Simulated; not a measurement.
# HfO2: relaxing cell and atoms, relaxing the atoms and single point, part 2 of 2

Aim: for HfO2, 9 runs in a chain (relaxing cell and atoms, relaxing the atoms and single point).

DFT PBE, scalar-relativistic, plane waves, PAW. The steps go on from the part before.

## (5) Single point

It takes the final geometry of step 2: the geometry is taken 0.0625 of the way to that of another step.

input.yaml reads:

```yaml
crystal:
  lattice:
    - [5.2935978139, 0.0, 0.0]
    - [0.0, 5.0690867314, 0.0]
    - [0.0, 0.0, 5.1010986477]
  atoms:
    - { symbol: Hf, position: [0.0326003992, 0.2663014513, 0.240130212] }
    - { symbol: Hf, position: [0.4673996008, 0.2663014513, 0.740130212] }
    - { symbol: Hf, position: [0.5326003992, 0.7336985487, 0.240130212] }
    - { symbol: Hf, position: [0.9673996008, 0.7336985487, 0.740130212] }
    - { symbol: O, position: [0.3654224994, 0.0676201588, 0.3653820163] }
    - { symbol: O, position: [0.1345775006, 0.0676201588, 0.8653820163] }
    - { symbol: O, position: [0.7318179563, 0.4627899129, 0.4899877716] }
    - { symbol: O, position: [0.7681820437, 0.4627899129, 0.9899877716] }
    - { symbol: O, position: [0.2681820437, 0.5372100871, 0.9899877716] }
    - { symbol: O, position: [0.2318179563, 0.5372100871, 0.4899877716] }
    - { symbol: O, position: [0.8654224994, 0.9323798412, 0.3653820163] }
    - { symbol: O, position: [0.6345775006, 0.9323798412, 0.8653820163] }
scf:
  occupations: { method: fixed }
output:
  forces: true
  polarization: {}
hamiltonian:
  xc: pbe
kpoints:
  mp_grid: { grid: [4, 4, 6] }
```

Started as:

```bash
dft run input.yaml --threads 8 --pin off --max-ram 16384MiB --backend cpu --events-out ev --progress --plain --runs-dir out
```

The program printed (excerpt; [...] marks lines left out):

```text
Warning: RAYON_NUM_THREADS=8 ignored (pool sized by the plan → 8); use --threads N
[...]
Pseudopotentials: kind: paw
Pseudopotential: Hf, paw, valence charge 26, recommended cutoff 420 eV (normal), Hf.paw
Pseudopotential: O, paw, valence charge 6, recommended cutoff 420 eV (normal), O.paw
Functional definition: PBE
[...]
Crystal: 12 atoms, lattice volume = 136.881 Å³
[...]
  b2    4×4×6           0.00000000    76.00000000    76.00000000      0.000000         0.9286        4.5327           1.2e-5
  b3    4×4×6          -0.49671639    83.50241696    83.00570057      0.095537         0.9683        4.5327           1.2e-5
  quantum along a1:   0.07734577 e/Å² =   123.921581 µC/cm²
  quantum along a2:   0.07406539 e/Å² =   118.665842 µC/cm²
  quantum along a3:   0.07453313 e/Å² =   119.415232 µC/cm²
  P = (  2.93913915,   2.81448493,   3.09333713) e/Å² = ( 4709.020074,  4509.301993,  4956.072477) µC/cm²  (mod the quanta)
```

Wall time 32 s (8 threads of Arm Neoverse N1, shared host); peak memory 1 GiB.

## (6) Single point

It takes the final geometry of step 2: the geometry is taken 0.125 of the way to that of another step.

input.yaml reads:

```yaml
crystal:
  lattice:
    - [5.2935978139, 0.0, 0.0]
    - [0.0, 5.0690867314, 0.0]
    - [0.0, 0.0, 5.1010986477]
  atoms:
    - { symbol: Hf, position: [0.032603191, 0.2663020564, 0.2402550962] }
    - { symbol: Hf, position: [0.467396809, 0.2663020564, 0.7402550962] }
    - { symbol: Hf, position: [0.532603191, 0.7336979436, 0.2402550962] }
    - { symbol: Hf, position: [0.967396809, 0.7336979436, 0.7402550962] }
    - { symbol: O, position: [0.3654256787, 0.0676200218, 0.3476119515] }
    - { symbol: O, position: [0.1345743213, 0.0676200218, 0.8476119515] }
    - { symbol: O, position: [0.7344147657, 0.4627892783, 0.4901329523] }
    - { symbol: O, position: [0.7655852343, 0.4627892783, 0.9901329523] }
    - { symbol: O, position: [0.2655852343, 0.5372107217, 0.9901329523] }
    - { symbol: O, position: [0.2344147657, 0.5372107217, 0.4901329523] }
    - { symbol: O, position: [0.8654256787, 0.9323799782, 0.3476119515] }
    - { symbol: O, position: [0.6345743213, 0.9323799782, 0.8476119515] }
scf:
  occupations: { method: fixed }
output:
  forces: true
  polarization: {}
hamiltonian:
  xc: pbe
kpoints:
  mp_grid: { grid: [4, 4, 6] }
```

Started as:

```bash
dft run input.yaml --threads 8 --pin off --max-ram 16384MiB --backend cpu --events-out ev --progress --plain --runs-dir out
```

The program printed (excerpt; [...] marks lines left out):

```text
Warning: RAYON_NUM_THREADS=8 ignored (pool sized by the plan → 8); use --threads N
[...]
Pseudopotentials: kind: paw
Pseudopotential: Hf, paw, valence charge 26, recommended cutoff 420 eV (normal), Hf.paw
Pseudopotential: O, paw, valence charge 6, recommended cutoff 420 eV (normal), O.paw
Functional definition: PBE
[...]
Crystal: 12 atoms, lattice volume = 136.881 Å³
[...]
  b2    4×4×6           0.00000000    76.00000000    76.00000000      0.000000         0.9299        4.5073           1.2e-5
  b3    4×4×6           0.07563332    83.09240770    83.16804101      0.115251         0.9690        4.5073           1.2e-5
  quantum along a1:   0.07734577 e/Å² =   123.921581 µC/cm²
  quantum along a2:   0.07406539 e/Å² =   118.665842 µC/cm²
  quantum along a3:   0.07453313 e/Å² =   119.415232 µC/cm²
  P = (  2.93913915,   2.81448493,   3.09938700) e/Å² = ( 4709.020074,  4509.301993,  4965.765438) µC/cm²  (mod the quanta)
```

Run time: 34 s. Hardware: 8 threads of Arm Neoverse N1, shared host; peak memory 1 GiB.

## (7) Single point

It takes the final geometry of step 2: the geometry is taken 0.1875 of the way to that of another step.

input.yaml reads:

```yaml
crystal:
  lattice:
    - [5.2935978139, 0.0, 0.0]
    - [0.0, 5.0690867314, 0.0]
    - [0.0, 0.0, 5.1010986477]
  atoms:
    - { symbol: Hf, position: [0.0326059828, 0.2663026616, 0.2403799803] }
    - { symbol: Hf, position: [0.4673940172, 0.2663026616, 0.7403799803] }
    - { symbol: Hf, position: [0.5326059828, 0.7336973384, 0.2403799803] }
    - { symbol: Hf, position: [0.9673940172, 0.7336973384, 0.7403799803] }
    - { symbol: O, position: [0.365428858, 0.0676198849, 0.3298418868] }
    - { symbol: O, position: [0.134571142, 0.0676198849, 0.8298418868] }
    - { symbol: O, position: [0.7370115752, 0.4627886438, 0.490278133] }
    - { symbol: O, position: [0.7629884248, 0.4627886438, 0.990278133] }
    - { symbol: O, position: [0.2629884248, 0.5372113562, 0.990278133] }
    - { symbol: O, position: [0.2370115752, 0.5372113562, 0.490278133] }
    - { symbol: O, position: [0.865428858, 0.9323801151, 0.3298418868] }
    - { symbol: O, position: [0.634571142, 0.9323801151, 0.8298418868] }
scf:
  occupations: { method: fixed }
output:
  forces: true
  polarization: {}
hamiltonian:
  xc: pbe
kpoints:
  mp_grid: { grid: [4, 4, 6] }
```

Started as:

```bash
dft run input.yaml --threads 8 --pin off --max-ram 16384MiB --backend cpu --events-out ev --progress --plain --runs-dir out
```

The program printed (excerpt; [...] marks lines left out):

```text
[...]
NSCF: frozen V_eff on 39 k-points
SCF converged after 7 iterations
Free energy (F): -67445.940831 eV
[...]
E sigma→0 (E₀):  -67445.940831 eV
Fermi energy:    14.362426 eV
[...]
--- Forces (eV/Å), atoms counted from 1 ---
  atom   1  Hf     0.04262836     1.06179654    -0.57202067
  atom   2  Hf    -0.04262836     1.06179654    -0.57202067
  atom   3  Hf     0.04262836    -1.06179654    -0.57202067
[...]
  b3    4×4×6           0.63681510    82.68239843    83.31921353      0.127847         0.9683        4.5346           1.2e-5
  quantum along a1:   0.07734577 e/Å² =   123.921581 µC/cm²
  quantum along a2:   0.07406539 e/Å² =   118.665842 µC/cm²
  quantum along a3:   0.07453313 e/Å² =   119.415232 µC/cm²
  P = (  2.93913915,   2.81448493,   3.10502068) e/Å² = ( 4709.020074,  4509.301993,  4974.791588) µC/cm²  (mod the quanta)
```

Wall time 32 s (8 threads of Arm Neoverse N1, shared host); peak memory 1.1 GiB.

## (8) Single point

It takes the final geometry of step 2: the geometry is taken 0.25 of the way to that of another step.

input.yaml reads:

```yaml
crystal:
  lattice:
    - [5.2935978139, 0.0, 0.0]
    - [0.0, 5.0690867314, 0.0]
    - [0.0, 0.0, 5.1010986477]
  atoms:
    - { symbol: Hf, position: [0.0326087747, 0.2663032667, 0.2405048644] }
    - { symbol: Hf, position: [0.4673912253, 0.2663032667, 0.7405048644] }
    - { symbol: Hf, position: [0.5326087747, 0.7336967333, 0.2405048644] }
    - { symbol: Hf, position: [0.9673912253, 0.7336967333, 0.7405048644] }
    - { symbol: O, position: [0.3654320373, 0.0676197479, 0.312071822] }
    - { symbol: O, position: [0.1345679627, 0.0676197479, 0.812071822] }
    - { symbol: O, position: [0.7396083847, 0.4627880092, 0.4904233137] }
    - { symbol: O, position: [0.7603916153, 0.4627880092, 0.9904233137] }
    - { symbol: O, position: [0.2603916153, 0.5372119908, 0.9904233137] }
    - { symbol: O, position: [0.2396083847, 0.5372119908, 0.4904233137] }
    - { symbol: O, position: [0.8654320373, 0.9323802521, 0.312071822] }
    - { symbol: O, position: [0.6345679627, 0.9323802521, 0.812071822] }
scf:
  occupations: { method: fixed }
output:
  forces: true
  polarization: {}
hamiltonian:
  xc: pbe
kpoints:
  mp_grid: { grid: [4, 4, 6] }
```

Started as:

```bash
dft run input.yaml --threads 8 --pin off --max-ram 16384MiB --backend cpu --events-out ev --progress --plain --runs-dir out
```

The program printed (excerpt; [...] marks lines left out):

```text
[...]
NSCF: frozen V_eff on 39 k-points
SCF converged after 8 iterations
Free energy (F): -67445.688326 eV
[...]
E sigma→0 (E₀):  -67445.688326 eV
Fermi energy:    14.299982 eV
[...]
--- Forces (eV/Å), atoms counted from 1 ---
  atom   1  Hf     0.01463915     1.47820740    -0.59534028
  atom   2  Hf    -0.01463915     1.47820740    -0.59534028
  atom   3  Hf     0.01463915    -1.47820740    -0.59534028
[...]
  b3    4×4×6          -0.81038854    82.27238915    81.46200062      0.129693         0.9659        4.6024           1.3e-5
  quantum along a1:   0.07734577 e/Å² =   123.921581 µC/cm²
  quantum along a2:   0.07406539 e/Å² =   118.665842 µC/cm²
  quantum along a3:   0.07453313 e/Å² =   119.415232 µC/cm²
  P = (  2.93913915,   2.81448493,   3.03580874) e/Å² = ( 4709.020074,  4509.301993,  4863.901833) µC/cm²  (mod the quanta)
```

It took 34 s on 8 threads of Arm Neoverse N1, shared host; peak memory 1.1 GiB.

## (9) Single point

It takes the final geometry of step 2: the geometry is taken 0.3125 of the way to that of another step.

input.yaml reads:

```yaml
crystal:
  lattice:
    - [5.2935978139, 0.0, 0.0]
    - [0.0, 5.0690867314, 0.0]
    - [0.0, 0.0, 5.1010986477]
  atoms:
    - { symbol: Hf, position: [0.0326115665, 0.2663038719, 0.2406297485] }
    - { symbol: Hf, position: [0.4673884335, 0.2663038719, 0.7406297485] }
    - { symbol: Hf, position: [0.5326115665, 0.7336961281, 0.2406297485] }
    - { symbol: Hf, position: [0.9673884335, 0.7336961281, 0.7406297485] }
    - { symbol: O, position: [0.3654352166, 0.067619611, 0.2943017572] }
    - { symbol: O, position: [0.1345647834, 0.067619611, 0.7943017572] }
    - { symbol: O, position: [0.7422051942, 0.4627873746, 0.4905684944] }
    - { symbol: O, position: [0.7577948058, 0.4627873746, 0.9905684944] }
    - { symbol: O, position: [0.2577948058, 0.5372126254, 0.9905684944] }
    - { symbol: O, position: [0.2422051942, 0.5372126254, 0.4905684944] }
    - { symbol: O, position: [0.8654352166, 0.932380389, 0.2943017572] }
    - { symbol: O, position: [0.6345647834, 0.932380389, 0.7943017572] }
scf:
  occupations: { method: fixed }
output:
  forces: true
  polarization: {}
hamiltonian:
  xc: pbe
kpoints:
  mp_grid: { grid: [4, 4, 6] }
```

Started as:

```bash
dft run input.yaml --threads 8 --pin off --max-ram 16384MiB --backend cpu --events-out ev --progress --plain --runs-dir out
```

The program printed (excerpt; [...] marks lines left out):

```text
[...]
NSCF: frozen V_eff on 39 k-points
SCF converged after 8 iterations
Free energy (F): -67445.445091 eV
[...]
E sigma→0 (E₀):  -67445.445091 eV
Fermi energy:    14.248810 eV
[...]
--- Forces (eV/Å), atoms counted from 1 ---
  atom   1  Hf    -0.01792770     1.85233585    -0.53968759
  atom   2  Hf     0.01792770     1.85233585    -0.53968759
  atom   3  Hf    -0.01792770    -1.85233585    -0.53968759
[...]
  b3    4×4×6          -0.26312173    81.86237988    81.59925815      0.117740         0.9624        4.4823           1.2e-5
  quantum along a1:   0.07734577 e/Å² =   123.921581 µC/cm²
  quantum along a2:   0.07406539 e/Å² =   118.665842 µC/cm²
  quantum along a3:   0.07453313 e/Å² =   119.415232 µC/cm²
  P = (  2.93913915,   2.81448493,   3.04092386) e/Å² = ( 4709.020074,  4509.301993,  4872.097154) µC/cm²  (mod the quanta)
```

Run time: 33 s. Hardware: 8 threads of Arm Neoverse N1, shared host; peak memory 1 GiB.

## (10) Single point

It takes the final geometry of step 2: the geometry is taken 0.375 of the way to that of another step.

input.yaml reads:

```yaml
crystal:
  lattice:
    - [5.2935978139, 0.0, 0.0]
    - [0.0, 5.0690867314, 0.0]
    - [0.0, 0.0, 5.1010986477]
  atoms:
    - { symbol: Hf, position: [0.0326143583, 0.266304477, 0.2407546326] }
    - { symbol: Hf, position: [0.4673856417, 0.266304477, 0.7407546326] }
    - { symbol: Hf, position: [0.5326143583, 0.733695523, 0.2407546326] }
    - { symbol: Hf, position: [0.9673856417, 0.733695523, 0.7407546326] }
    - { symbol: O, position: [0.3654383958, 0.067619474, 0.2765316924] }
    - { symbol: O, position: [0.1345616042, 0.067619474, 0.7765316924] }
    - { symbol: O, position: [0.7448020037, 0.4627867401, 0.490713675] }
    - { symbol: O, position: [0.7551979963, 0.4627867401, 0.990713675] }
    - { symbol: O, position: [0.2551979963, 0.5372132599, 0.990713675] }
    - { symbol: O, position: [0.2448020037, 0.5372132599, 0.490713675] }
    - { symbol: O, position: [0.8654383958, 0.932380526, 0.2765316924] }
    - { symbol: O, position: [0.6345616042, 0.932380526, 0.7765316924] }
scf:
  occupations: { method: fixed }
output:
  forces: true
  polarization: {}
hamiltonian:
  xc: pbe
kpoints:
  mp_grid: { grid: [4, 4, 6] }
```

Started as:

```bash
dft run input.yaml --threads 8 --pin off --max-ram 16384MiB --backend cpu --events-out ev --progress --plain --runs-dir out
```

The program printed (excerpt; [...] marks lines left out):

```text
Warning: RAYON_NUM_THREADS=8 ignored (pool sized by the plan → 8); use --threads N
[...]
Pseudopotentials: kind: paw
Pseudopotential: Hf, paw, valence charge 26, recommended cutoff 420 eV (normal), Hf.paw
Pseudopotential: O, paw, valence charge 6, recommended cutoff 420 eV (normal), O.paw
Functional definition: PBE
[...]
Crystal: 12 atoms, lattice volume = 136.881 Å³
[...]
  b2    4×4×6           0.00000000    76.00000000    76.00000000      0.000000         0.9344        4.2944           1.3e-5
  b3    4×4×6           0.28120952    81.45237061    81.73358013      0.090498         0.9585        4.2944           1.2e-5
  quantum along a1:   0.07734577 e/Å² =   123.921581 µC/cm²
  quantum along a2:   0.07406539 e/Å² =   118.665842 µC/cm²
  quantum along a3:   0.07453313 e/Å² =   119.415232 µC/cm²
  P = (  2.93913915,   2.81448493,   3.04592958) e/Å² = ( 4709.020074,  4509.301993,  4880.117199) µC/cm²  (mod the quanta)
```

It took 32 s on 8 threads of Arm Neoverse N1, shared host; peak memory 1 GiB.

## (11) Results

This closing draws on all 2 parts.

```
step  k mesh  volume (Å³/atom)  pressure (GPa)  energy above the lowest (meV/atom)  gap on the mesh (eV)  time
   2   4×4×4             11.41             0.0                                 0.0                  4.41  98 s
   3   4×4×4             11.41             0.0                                 0.0                  4.41  42 s
   4   4×4×6             11.41             n/a                                 0.0                  4.37  32 s
   5   4×4×6             11.41             n/a                                 5.4                  4.42  32 s
   6   4×4×6             11.41             n/a                                19.2                  4.43  34 s
   7   4×4×6             11.41             n/a                                38.1                  4.49  32 s
   8   4×4×6             11.41             n/a                                59.2                  4.58  34 s
   9   4×4×6             11.41             n/a                                79.5                  4.47  33 s
  10   4×4×6             11.41             n/a                                96.3                  4.23  32 s
```

| quantity | value |
| --- | --- |
| relaxed cell, step 2 | a = 5.294 Å, b = 5.069 Å, c = 5.101 Å, α = 90.00°, β = 90.00°, γ = 90.00° |

**Reading.** These runs have no spin-orbit coupling; with Hf it would split and shift bands.

These are semilocal Kohn-Sham gaps, which aren't the measured quantity. Such gaps usually fall short of the measured ones.
